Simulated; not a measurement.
**CaMg3: single points about a listed cell**

A set of self-consistent runs on CaMg3 under random distortions, further strains and shifts, distortions that keep the symmetry, other functionals, to map its energy surface near the listed cell.

Program: an electronic-structure code. Level of theory: DFT PBEsol, scalar-relativistic, plane waves, PAW. These are calculated values, not measurements.

### 1 Starting point

It takes space group P-6m2 (No. 187, hexagonal). The conventional cell has a = 3.409 Å, b = 3.409 Å, c = 10.881 Å, α = 90.00°, β = 90.00°, γ = 120.00°. Around Ca (site symmetry -6m2) lie 6 Ca at 3.41 Å and 6 Mg at 3.49 Å. Mg (site symmetry -6m2) has 12 Mg at 3.23 to 3.41 Å as nearest neighbours. Mg (site symmetry 3m) has 9 Mg at 3.23 to 3.41 Å and 3 Ca at 3.49 Å as nearest neighbours.

Coordinates:

```cif
data_structure
_symmetry_space_group_name_H-M 'P 1'
_symmetry_Int_Tables_number 1
_cell_length_a 3.4091
_cell_length_b 3.4091
_cell_length_c 10.8807
_cell_angle_alpha 90.000
_cell_angle_beta 90.000
_cell_angle_gamma 120.000
_cell_volume 109.51
loop_
_atom_site_label
_atom_site_type_symbol
_atom_site_fract_x
_atom_site_fract_y
_atom_site_fract_z
_atom_site_occupancy
Ca1 Ca 0.00000 0.00000 0.50000 1
Mg1 Mg 0.00000 0.00000 0.00000 1
Mg2 Mg 0.66667 0.33333 0.76455 1
Mg3 Mg 0.66667 0.33333 0.23545 1
```

The structure comes from the Materials Project (structure only).

### 2 Another functional, on a distorted cell: r2SCAN

Against the listed cell: strain xx, yy, zz, yz, xz, xy = -0.3, -0.3, +2.7, +0.0, +0.0, +0.0 %; atoms moved by 0.03 Å root mean square, at most 0.04 Å.

input.yaml

```yaml
crystal:
  lattice:
    - [3.3983356867, 0.0, 0.0]
    - [-1.6991678434, 2.9430450353, 0.0]
    - [0.0, 0.0, 11.1728211238]
  atoms:
    - { symbol: Ca, position: [0.0, 0.0, 0.5] }
    - { symbol: Mg, position: [0.0, 0.0, 0.0] }
    - { symbol: Mg, position: [0.66666667, 0.33333333, 0.768447244] }
    - { symbol: Mg, position: [0.66666667, 0.33333333, 0.231552756] }
basis:
  ecutwfc: 500
kpoints:
  mp_grid: { grid: [15, 15, 4] }
hamiltonian:
  xc: r2scan
scf:
  occupations: { method: gaussian, width: 0.1 }
output:
  forces: true
  stress: true
  eigenvalues: true
  populations: true
```

Output, cut to the lines that bear on the results:

```text
Warning: RAYON_NUM_THREADS=1 ignored (pool sized by the plan → 1); use --threads N
[...]
Pseudopotentials: kind: paw
Pseudopotential: Ca, paw, valence charge 10, recommended cutoff 500 eV (meta_gga), Ca.paw
Pseudopotential: Mg, paw, valence charge 10, recommended cutoff 500 eV (meta_gga), Mg.paw
Functional definition: r2SCAN
[...]
Crystal: 4 atoms, lattice volume = 111.744 Å³
Basis set: ecut = 500 eV, 2849 PW (Γ), exchange–correlation on 100×100×360 points (64 copies of the dense FFT grid, shifted against one another)
Bands: 24, of which v1, the nominal top of the filled ones, is band 20 counted from 1 (19 counted from 0)
Symmetry: 12 space group operations
Space group: P-6m2 (ITA 187), of the structure as read, at distance tolerance 4.8e-5 Å
k-points: 81 of 900 (time reversal used)
[...]
SCF iter   1: F=—  HF=-7600.472614 eV  |F-HF|=—  |Δ(HF+E_count)|=         —  Δρ=9.25e-3  dr2=1.03e0  dr2_τ=2.57e-3  ethr=1.77e-3  ⟨swp⟩=6.7  Hψ=8980  notcnv=0
[...]
SCF iter   8: F=-7600.453288 eV  HF=-7600.453288 eV  |F-HF|=1.53e-8  |Δ(HF+E_count)|=   6.81e-8  Δρ=3.52e-6  dr2=3.56e-8  dr2_τ=2.88e-10  ethr=2.50e-10  ⟨swp⟩=5.8  Hψ=8019  notcnv=0
[...]
SCF converged after 8 iterations
Free energy (F): -7600.453288 eV
[...]
E sigma→0 (E₀):  -7600.448089 eV
Entropy (-TS):   -0.010399 eV (-2.600 meV/atom)
Fermi energy:    5.246020 eV
[...]
--- Forces (eV/Å), atoms counted from 1 ---
  atom   1  Ca     0.00000000     0.00000000     0.00000000
  atom   2  Mg     0.00000000     0.00000000     0.00000000
  atom   3  Mg     0.00000000    -0.00000000    -0.08466209
  atom   4  Mg    -0.00000000    -0.00000000     0.08466209
[...]
--- Stress (GPa, compression-positive) ---
        0.215193       0.000000       0.000000
        0.000000       0.215193       0.000000
        0.000000       0.000000      -2.595092
  P = ⅓ Tr σ = -0.7216 GPa (-7.216 kbar)
--- Band table (eV; the first three rows and the last of 81) ---
  k-point 0: bands = ["-73.8692", "-73.8326", "-73.8326", "-38.9662", "-38.9593", "-38.9593", "-38.9253", "-38.9253", "-38.9252", "-38.9252", "-38.9219", "-38.9199", "-38.0839", "-18.1576", "-18.0476", "-18.0476", "-1.2311", "0.0910", "0.8593", "4.0372", "4.1164", "7.8209", "8.3728", "8.3728"]
[...]
--- Löwdin populations: 4 sites ---
  site symbol       q [e]
     0     Ca      9.3587
     1     Mg      9.4762
     2     Mg      9.4748
     3     Mg      9.4748
  spilling = 0.055387 (of n_electrons = 40.000000)
```

Wall time 58 s (1 thread of an Arm CPU, shared host); peak memory 0.6 GiB.

By site:

| atom | Löwdin electrons |
| --- | --- |
| Ca1 | 9.36 |
| Mg2 | 9.48 |
| Mg3 | 9.47 |
| Mg4 | 9.47 |

The Löwdin counts miss 2.22 of the 40 electrons, which the atomic orbitals do not span, so they are no charges.

### 3 A change within the space group

Against the listed cell: strain xx, yy, zz, yz, xz, xy = +0.3, +0.3, -1.2, +0.0, +0.0, +0.0 %; atoms moved by 0.15 Å root mean square, at most 0.21 Å.

input.yaml

```yaml
crystal:
  lattice:
    - [3.4203242158, 0.0, 0.0]
    - [-1.7101621079, 2.96208766, 0.0]
    - [0.0, 0.0, 10.7533711025]
  atoms:
    - { symbol: Ca, position: [0.0, 0.0, 0.5] }
    - { symbol: Mg, position: [0.0, 0.0, 0.0] }
    - { symbol: Mg, position: [0.66666667, 0.33333333, 0.7450517799] }
    - { symbol: Mg, position: [0.66666667, 0.33333333, 0.2549482201] }
basis:
  ecutwfc: 420
kpoints:
  mp_grid: { grid: [15, 15, 4] }
hamiltonian:
  xc: pbesol
scf:
  occupations: { method: gaussian, width: 0.1 }
output:
  forces: true
  stress: true
  eigenvalues: true
  populations: true
```

Output, cut to the lines that bear on the results:

```text
Warning: RAYON_NUM_THREADS=1 ignored (pool sized by the plan → 1); use --threads N
[...]
[... 1 set-up line as earlier in the session ...]
Pseudopotential: Ca, paw, valence charge 10, recommended cutoff 420 eV (normal), Ca.paw
Pseudopotential: Mg, paw, valence charge 10, recommended cutoff 420 eV (normal), Mg.paw
Functional definition: PBEsol
[...]
Crystal: 4 atoms, lattice volume = 108.946 Å³
Basis set: ecut = 420 eV, 2123 PW (Γ), exchange–correlation on 48×48×144 points (8 copies of the dense FFT grid, shifted against one another)
Bands: 24, of which v1, the nominal top of the filled ones, is band 20 counted from 1 (19 counted from 0)
[... 2 set-up lines as earlier in the session ...]
k-points: 81 of 900 (time reversal used)
[...]
SCF converged after 8 iterations
Free energy (F): -7529.495263 eV
[...]
E sigma→0 (E₀):  -7529.488039 eV
Entropy (-TS):   -0.014447 eV (-3.612 meV/atom)
Fermi energy:    5.327119 eV
[...]
--- Forces (eV/Å), atoms counted from 1 ---
  atom   1  Ca    -0.00000000    -0.00000000     0.00000000
  atom   2  Mg     0.00000000    -0.00000000     0.00000000
  atom   3  Mg     0.00000000    -0.00000000     0.55657948
  atom   4  Mg     0.00000000    -0.00000000    -0.55657948
[...]
--- Stress (GPa, compression-positive) ---
        0.080774       0.000000       0.000000
        0.000000       0.080774       0.000000
        0.000000       0.000000       0.181453
  P = ⅓ Tr σ = 0.1143 GPa (1.143 kbar)
--- Band table (eV; the first three rows and the last of 81) ---
[... band rows left out ...]
[...]
--- Löwdin populations: 4 sites ---
  site symbol       q [e]
     0     Ca      9.3619
     1     Mg      9.5260
     2     Mg      9.5286
     3     Mg      9.5286
  spilling = 0.051373 (of n_electrons = 40.000000)
```

It took 19 s on 1 thread of an Arm CPU, shared host; peak memory 0.45 GiB.

Per atom:

| atom | Löwdin electrons |
| --- | --- |
| Ca1 | 9.36 |
| Mg2 | 9.53 |
| Mg3 | 9.53 |
| Mg4 | 9.53 |

The Löwdin counts miss 2.05 of the 40 electrons, which the atomic orbitals do not span, so they are no charges.

### 4 Random moves and strain, cell strained

Against the listed cell: strain xx, yy, zz, yz, xz, xy = +3.6, +4.1, +2.8, -1.8, -3.0, -0.8 %; atoms moved by 0.10 Å root mean square, at most 0.12 Å.

input.yaml

```yaml
crystal:
  lattice:
    - [3.5317668537, -0.0276816831, -0.1022722281]
    - [-1.7898564677, 3.0874385693, -0.0030984622]
    - [-0.32642025, -0.1998779998, 11.1900125902]
  atoms:
    - { symbol: Ca, position: [-0.01037917, 0.0141074302, 0.4993300048] }
    - { symbol: Mg, position: [-0.0309784548, -0.0309279581, -0.0039253079] }
    - { symbol: Mg, position: [0.6756590064, 0.3148564916, 0.7678869473] }
    - { symbol: Mg, position: [0.6990331981, 0.3686273091, 0.2367083559] }
basis:
  ecutwfc: 420
kpoints:
  mp_grid: { grid: [12, 12, 4] }
hamiltonian:
  xc: pbesol
scf:
  occupations: { method: gaussian, width: 0.1 }
output:
  forces: true
  stress: true
  eigenvalues: true
  populations: true
```

Output:

```text
Warning: RAYON_NUM_THREADS=1 ignored (pool sized by the plan → 1); use --threads N
Engine: dft, aarch64-unknown-linux-gnu
[... 4 set-up lines as earlier in the session ...]
  exchange = pbesol_x
  correlation = pbesol_c
Crystal: 4 atoms, lattice volume = 121.321 Å³
Basis set: ecut = 420 eV, 2343 PW (Γ), exchange–correlation on 48×48×150 points (8 copies of the dense FFT grid, shifted against one another)
Bands: 24, of which v1, the nominal top of the filled ones, is band 20 counted from 1 (19 counted from 0)
Symmetry: 1 space group operations
Space group: P1 (ITA 1), of the structure as read, at distance tolerance 5.0e-5 Å
k-points: 292 of 576 (time reversal used)
Non-local potential: Ca, projectors of the file, l = 0: 3, l = 1: 2, l = 2: 2
Non-local potential: Mg, projectors of the file, l = 0: 3, l = 1: 2, l = 2: 1
PAW form: soft (Blöchl's): semilocal exchange-correlation on the pseudo side does not see the compensation charge
PAW frozen core: Ca, regenerated for the run's functional, and the local potential with it (the file was generated under x = pbe(κ = 0.804, μ = 0.2195149727645171), c = pbe(β = 0.06672455060314922))
PAW frozen core: Mg, regenerated for the run's functional, and the local potential with it (the file was generated under x = pbe(κ = 0.804, μ = 0.2195149727645171), c = pbe(β = 0.06672455060314922))
PAW one-centre angular grid: Ca, 110 points (default); XC on 64 Gauss nodes
PAW one-centre angular grid: Mg, 110 points (default); XC on 64 Gauss nodes
Initial density: superposition of atomic densities (neutral atoms: chi_scale 0, normalization atom), corrected by the library's trained network
Initial wavefunctions: pseudopotential atomic-orbital guess
Functional: x = pbesol(κ = 0.804, μ = 0.12345679012345678), c = pbesol(β = 0.046)
SCF iter   1: F=—  HF=-7529.477649 eV  |F-HF|=—  |Δ(HF+E_count)|=         —  Δρ=4.02e-3  dr2=3.48e-1  ethr=1.77e-3  ⟨swp⟩=6.9  Hψ=35632  notcnv=0
preconditioner: auto → Kerker (q_TF=auto, 2.268 Å⁻¹)  [metal: Δε(μ)=0.007 eV  Ē_g=3.566 eV  σ=0.100 eV  W_gap=0.04  n_scr=26 (ndim 8)  ℏωp=9.5 eV  f_vac=0.000  D(μ)=2.46/eV (n_scr^D=6)]
SCF iter   2: F=—  HF=-7529.463460 eV  |F-HF|=—  |Δ(HF+E_count)|=   1.42e-2  Δρ=1.75e-3  dr2=7.74e-2  ethr=8.70e-4  ⟨swp⟩=1.4  Hψ=9584  notcnv=0
SCF iter   3: F=—  HF=-7529.458163 eV  |F-HF|=—  |Δ(HF+E_count)|=   5.30e-3  Δρ=5.71e-4  dr2=7.53e-3  ethr=1.94e-4  ⟨swp⟩=1.3  Hψ=7133  notcnv=0
SCF iter   4: F=—  HF=-7529.457582 eV  |F-HF|=—  |Δ(HF+E_count)|=   5.81e-4  Δρ=2.01e-4  dr2=3.09e-4  ethr=1.88e-5  ⟨swp⟩=1.7  Hψ=7394  notcnv=0
SCF iter   5: F=—  HF=-7529.457551 eV  |F-HF|=—  |Δ(HF+E_count)|=   3.18e-5  Δρ=8.50e-5  dr2=5.58e-5  ethr=7.72e-7  ⟨swp⟩=1.5  Hψ=7325  notcnv=0
SCF iter   6: F=—  HF=-7529.457539 eV  |F-HF|=—  |Δ(HF+E_count)|=   1.20e-5  Δρ=1.70e-5  dr2=1.86e-6  ethr=1.39e-7  ⟨swp⟩=1.7  Hψ=7369  notcnv=0  defer=5
SCF iter   7: F=-7529.457538 eV  HF=-7529.457539 eV  |F-HF|=7.65e-8  |Δ(HF+E_count)|=   1.60e-7  Δρ=3.89e-6  dr2=9.73e-8  ethr=2.50e-10  ⟨swp⟩=4.5  Hψ=32890  notcnv=0
SCF 1 converged in 7 iterations: F = -7529.457538 eV  dr2 = 9.73e-8
SCF converged after 7 iterations
Free energy (F): -7529.457538 eV
Harris-Foulkes:  -7529.457539 eV  (|F-HF|=7.65e-8)
Internal energy: -7529.443990 eV  (E = F + TS)
E sigma→0 (E₀):  -7529.450764 eV
Entropy (-TS):   -0.013548 eV (-3.387 meV/atom)
Fermi energy:    4.563814 eV
--- Per-component energies (eV) ---
  E_band       = -1278.322350
  E_kinetic    = 497.913555
  E_local      = -5963.815054  (includes V_loc(G=0)·N_el)
  E_nonlocal   = 354.560139
  E_hartree    = 2128.490626
  E_xc         = -216.717920
  E_vxc        = -275.088357  (∫ρ·V_xc dr)
  E_paw        = -1682.196153  (= ΣΔE_a)
  E_vpaw       = -148.875685  (= ΣTr[D̂ρ^β])
  E_aug_tail   = -0.000013  (compensation charges beyond the density's cutoff)
  E_ewald      = -2647.974552
  E_core_change = 0.295381  (= ΣΔE_core)
  E_smearing   = -0.013548  (= −TS)
  E_closure    = 0.000000  (closes the sum)
  Σ components = -7529.457538   (vs F -7529.457538, Δ=0.00e0)
--- Forces (eV/Å), atoms counted from 1 ---
  atom   1  Ca     0.01773294    -0.01581679     0.05905312
  atom   2  Mg     0.04832588     0.04973067     0.13114182
  atom   3  Mg    -0.03844508     0.01890884    -0.09827058
  atom   4  Mg    -0.02761259    -0.05282272    -0.09193657
  max |Σ_I F_I| component: 1.22e-5 eV/Å
--- Stress (GPa, compression-positive) ---
       -2.118838      -0.143219       0.411520
       -0.143219      -2.098040       0.199892
        0.411520       0.199892      -3.477963
  P = ⅓ Tr σ = -2.5649 GPa (-25.649 kbar)
--- Band table (eV; the first three rows and the last of 292) ---
  k-point 0: bands = ["-71.3347", "-71.3124", "-71.2815", "-38.2774", "-38.2728", "-38.2713", "-38.2560", "-38.2511", "-38.2460", "-38.2245", "-38.2207", "-38.2156", "-36.9078", "-17.9717", "-17.8753", "-17.8676", "-1.1728", "0.0348", "0.6437", "3.6189", "3.7853", "7.0517", "7.2057", "7.3570"]
  k-point 1: bands = ["-71.3347", "-71.3124", "-71.2815", "-38.2774", "-38.2728", "-38.2713", "-38.2560", "-38.2511", "-38.2460", "-38.2245", "-38.2207", "-38.2156", "-36.9078", "-17.9717", "-17.8753", "-17.8676", "-1.1299", "-0.2266", "1.0765", "2.7370", "4.6276", "6.9041", "7.2049", "7.3590"]
  k-point 2: bands = ["-71.3347", "-71.3124", "-71.2815", "-38.2774", "-38.2728", "-38.2713", "-38.2560", "-38.2511", "-38.2460", "-38.2245", "-38.2207", "-38.2156", "-36.9078", "-17.9717", "-17.8753", "-17.8676", "-1.0750", "-0.4087", "1.7778", "1.9077", "5.1189", "6.6893", "7.2046", "7.3604"]
  k-point 291: bands = ["-71.3343", "-71.3120", "-71.2812", "-38.2802", "-38.2758", "-38.2731", "-38.2617", "-38.2530", "-38.2457", "-38.2295", "-38.2235", "-38.2153", "-36.8746", "-18.1558", "-17.9402", "-17.9262", "2.6466", "2.8775", "3.2409", "3.6232", "4.3515", "4.8214", "5.5867", "6.0606"]
--- Löwdin populations: 4 sites ---
  site symbol       q [e]
     0     Ca      9.3789
     1     Mg      9.5370
     2     Mg      9.5363
     3     Mg      9.5390
  spilling = 0.050223 (of n_electrons = 40.000000)
```

Wall time 73 s (1 thread of an Arm CPU, shared host); peak memory 0.79 GiB.

By site:

| atom | Löwdin electrons |
| --- | --- |
| Ca1 | 9.38 |
| Mg2 | 9.54 |
| Mg3 | 9.54 |
| Mg4 | 9.54 |

The Löwdin counts miss 2.01 of the 40 electrons, which the atomic orbitals do not span, so they are no charges.

(Part 1 of 2 ends here.)
